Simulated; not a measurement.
# CsNa2: which structure is lowest

2 trial structures of CsNa2 are relaxed, then compared.

Program: an electronic-structure code. Level of theory: DFT PBE, scalar-relativistic, plane waves, PAW. These are calculated values, not measurements.

## 1. The structure to begin with

It takes space group P6_3/mmc (No. 194, hexagonal). The conventional cell has a = 7.851 Å, b = 7.851 Å, c = 13.090 Å, α = 90.00°, β = 90.00°, γ = 120.00°. Around Na (site symmetry -3m) lie 6 Na at 3.96 Å. Na (site symmetry mm2) is surrounded by 6 Na at 3.86 to 3.99 Å.

Coordinates:

```xyz
12
Lattice="7.8515 0.0000 0.0000 -3.9257 6.7996 0.0000 0.0000 0.0000 13.0900" Properties=species:S:1:pos:R:3 pbc="T T T"
Cs    3.9257    2.2665   12.2777
Cs    0.0000    4.5330    0.8123
Cs    0.0000    4.5330    5.7327
Cs    3.9257    2.2665    7.3573
Na    0.0000    0.0000    0.0000
Na    0.0000    0.0000    6.5450
Na    0.0000    2.2284    9.8175
Na    1.9959    5.6854    9.8175
Na   -1.9959    5.6854    9.8175
Na    3.9257    4.5711    3.2725
Na    1.9299    1.1142    3.2725
Na    5.9216    1.1142    3.2725
```

This is candidate A: structure listed in a database for this formula (P6_3/mmc, No. 194).

## 2. Quick check of gap, pressure and forces (candidate A)

input.yaml reads:

```yaml
crystal:
  lattice:
    - [7.8514601365, 0.0, 0.0]
    - [-3.9257300683, 6.799563935, 0.0]
    - [0.0, 0.0, 13.09002421]
  atoms:
    - { symbol: Cs, position: [0.66666667, 0.33333333, 0.937947] }
    - { symbol: Cs, position: [0.33333333, 0.66666667, 0.062053] }
    - { symbol: Cs, position: [0.33333333, 0.66666667, 0.437947] }
    - { symbol: Cs, position: [0.66666667, 0.33333333, 0.562053] }
    - { symbol: Na, position: [0.0, 0.0, 0.0] }
    - { symbol: Na, position: [0.0, 0.0, 0.5] }
    - { symbol: Na, position: [0.16386454, 0.32772908, 0.75] }
    - { symbol: Na, position: [0.67227092, 0.83613546, 0.75] }
    - { symbol: Na, position: [0.16386454, 0.83613546, 0.75] }
    - { symbol: Na, position: [0.83613546, 0.67227092, 0.25] }
    - { symbol: Na, position: [0.32772908, 0.16386454, 0.25] }
    - { symbol: Na, position: [0.83613546, 0.16386454, 0.25] }
basis:
  ecutwfc: 420
kpoints:
  mp_grid: { grid: [3, 3, 2] }
hamiltonian:
  xc: pbe
scf:
  occupations: { method: gaussian, width: 0.1 }
  lower_state_search: "off"
output:
  forces: true
  stress: true
  eigenvalues: true
```

On the command line:

```console
> dft run input.yaml --threads 1 --pin off --max-ram 2560MiB --backend cpu --events-out ev --progress --plain --runs-dir out
```

Log, cut to the lines that bear on the results:

```text
[...]
SCF converged after 8 iterations
Free energy (F): -34574.290992 eV
[...]
E sigma→0 (E₀):  -34574.253682 eV
Entropy (-TS):   -0.074619 eV (-6.218 meV/atom)
Fermi energy:    2.435929 eV
[...]
--- Forces (eV/Å), atoms counted from 1 ---
  atom   1  Cs     0.00000000     0.00000000     0.00461072
  atom   2  Cs    -0.00000000    -0.00000000    -0.00461072
  atom   3  Cs    -0.00000000    -0.00000000     0.00461072
  atom   4  Cs     0.00000000     0.00000000    -0.00461072
  atom   5  Na     0.00000000    -0.00000000    -0.00000000
  atom   6  Na     0.00000000    -0.00000000     0.00000000
  atom   7  Na     0.00000000    -0.01782440     0.00000000
  atom   8  Na     0.01543638     0.00891220     0.00000000
[...]
--- Stress (GPa, compression-positive) ---
       -0.331152       0.000000       0.000000
        0.000000      -0.331152       0.000000
        0.000000       0.000000       0.266864
  P = ⅓ Tr σ = -0.1318 GPa (-1.318 kbar)
--- Band table (eV; the first three rows and the last of 6) ---
[...]
```

Run time: 20 s. Hardware: 1 thread of Arm Neoverse V1, shared host; peak memory 0.8 GiB.

The probe gives pressure -0.1 GPa, largest force 0.02 eV/Å, gap on this mesh none (metal). By this gap the next run takes a mesh of 6×6×4.

(Part 1 of 4 ends here.)
